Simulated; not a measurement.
# ZnCdO2: from a guess to a relaxed structure, part 2 of 2

Aim: relax a trial structure of ZnCdO2 and see where it ends.

DFT PBE, scalar-relativistic, plane waves, PAW. The steps go on from the part before.

### Step 4. Full relaxation

The end of the coarse run is made exact in the group found at a tolerance of 0.06 Å and reduced to its primitive cell.

input.yaml

```yaml
crystal:
  lattice:
    - [4.0227737739, -4.4006775422, 0.0]
    - [4.0227737739, 4.4006775422, 0.0]
    - [0.0, 0.0, 3.4210058642]
  atoms:
    - { symbol: Zn, position: [0.6779941016, 0.6779941016, 0.0] }
    - { symbol: Zn, position: [0.3220058984, 0.3220058984, 0.0] }
    - { symbol: Cd, position: [0.8145638747, 0.1854361253, 0.5] }
    - { symbol: Cd, position: [0.1854361253, 0.8145638747, 0.5] }
    - { symbol: O, position: [0.8050326471, 0.8050326471, 0.5] }
    - { symbol: O, position: [0.1949673529, 0.1949673529, 0.5] }
    - { symbol: O, position: [0.3376849874, 0.6623150126, 0.0] }
    - { symbol: O, position: [0.6623150126, 0.3376849874, 0.0] }
basis:
  ecutwfc: 420
kpoints:
  mp_grid: { grid: [6, 6, 10] }
hamiltonian:
  xc: pbe
scf:
  occupations: { method: gaussian, width: 0.01 }
output:
  forces: true
  stress: true
  eigenvalues: true
relax:
  adjacent_minimum: "off"
  f_tol: 0.01
  max_steps: 80
  cell: { stress_tol: 0.05 }
```

Launch:

```bash
$ dft run input.yaml --threads 1 --pin off --max-ram 2560MiB --backend cpu --events-out ev --progress --plain --runs-dir out
```

The program printed, shortened:

```text
Warning: RAYON_NUM_THREADS=1 ignored (pool sized by the plan → 1); use --threads N
[...]
Pseudopotentials: kind: paw
Pseudopotential: Zn, paw, valence charge 12, recommended cutoff 420 eV (normal), Zn.paw
Pseudopotential: Cd, paw, valence charge 20, recommended cutoff 420 eV (normal), Cd.paw
Pseudopotential: O, paw, valence charge 6, recommended cutoff 420 eV (normal), O.paw
Functional definition: PBE
[...]
Crystal: 8 atoms, lattice volume = 121.124 Å³
Basis set: ecut = 420 eV, 2385 PW (Γ), exchange–correlation on 80×80×48 points (8 copies of the dense FFT grid, shifted against one another)
Bands: 53, of which v1, the nominal top of the filled ones, is band 44 counted from 1 (43 counted from 0)
Symmetry: 8 space group operations
Space group: Cmmm (ITA 65), of the structure as read, at distance tolerance 4.9e-5 Å
k-points: 78 of 360
[...]
--- Relaxed structure (3 steps of the walk, 3 accepted, 1 SCFs on fresh bases) ---
  F+E_penalty+E_count = -25416.29464317 eV   max|allowed force component| = 7.837e-3 eV/Å   (the final SCF, on the basis selected at the relaxed cell)
  cell:  # Å, volume = 121.1213 Å³
    - [4.020865315158621, -4.4077293849772525, 0.0]
    - [4.020865315158621, 4.4077293849772525, 0.0]
    - [0.0, 0.0, 3.4170862481566733]
  atoms:
    - { symbol: Zn, position: [0.6778260972270721, 0.6778260972270721, 0.0] }
    - { symbol: Zn, position: [0.3221739027729281, 0.3221739027729281, 0.0] }
    - { symbol: Cd, position: [0.8147267360066015, 0.18527326399339844, 0.49999999999999994] }
    - { symbol: Cd, position: [0.18527326399339844, 0.8147267360066015, 0.49999999999999994] }
    - { symbol: O, position: [0.8054307885633313, 0.8054307885633313, 0.49999999999999994] }
    - { symbol: O, position: [0.19456921143666883, 0.19456921143666883, 0.49999999999999994] }
    - { symbol: O, position: [0.3377498160129788, 0.6622501839870212, 0.0] }
    - { symbol: O, position: [0.6622501839870212, 0.3377498160129788, 0.0] }
```

Wall time 1.7 min (1 thread of Intel Xeon Platinum 8259CL at 2.50GHz (Skylake/Cascade Lake), shared host); peak memory 0.69 GiB.

Relaxation path:

```csv
step,energy from step 1 (eV/cell),largest force component (eV/Å),pressure (GPa),volume (Å³)
1,0.0000,0.0220,0.00,121.12
2,-0.0001,0.0125,0.00,121.12
3,-0.0002,0.0079,0.01,121.12
4,-0.0001,0.0078,0.01,121.12
```

Step 1 is the start. Step 4 repeats the geometry before it on a plane-wave basis chosen anew for that cell, so its energy need not be comparable with the rows above.

Lengths and angles in the start's conventional setting:

|  | before | after | change |
| --- | --- | --- | --- |
| a (Å) | 8.046 | 8.042 | 0.0 % |
| b (Å) | 8.801 | 8.815 | +0.2 % |
| c (Å) | 3.421 | 3.417 | -0.1 % |
| volume (Å³/atom) | 15.14 | 15.14 | 0.0 % |
| shortest distance (Å) | 1.993 | 1.993 | 0.0 % |
| space group (0.01 Å) | Cmmm | Cmmm | same |

Forces and stress were held to the start's 8 operations: a distortion of lower symmetry was not tested.

### Step 5. Summary of results

What follows sums up all 2 parts. Changes of volume or cell count from the first structure of part 1.

| quantity | value |
| --- | --- |
| symmetry at the end (tolerance 0.02 Å) | space group Cmmm (No. 65) |
| conventional cell | a = 8.042 Å, b = 8.815 Å, c = 3.417 Å, α = 90.00°, β = 90.00°, γ = 90.00° |
| volume | 15.14 Å³/atom |
| energy over the elements (uncorrected; H, N, O, F and Cl as molecules) | -1.18 eV/atom |
| gap on the mesh | 0.11 eV |

The space group Cmmm (No. 65) is kept, and the volume per atom grows by 6.7 % from the first guess. It lies below the elements, which doesn't yet make it stable: competing phases were not computed in this session. No finished test with a distortion of lower symmetry is shown, so the end may be a saddle point.
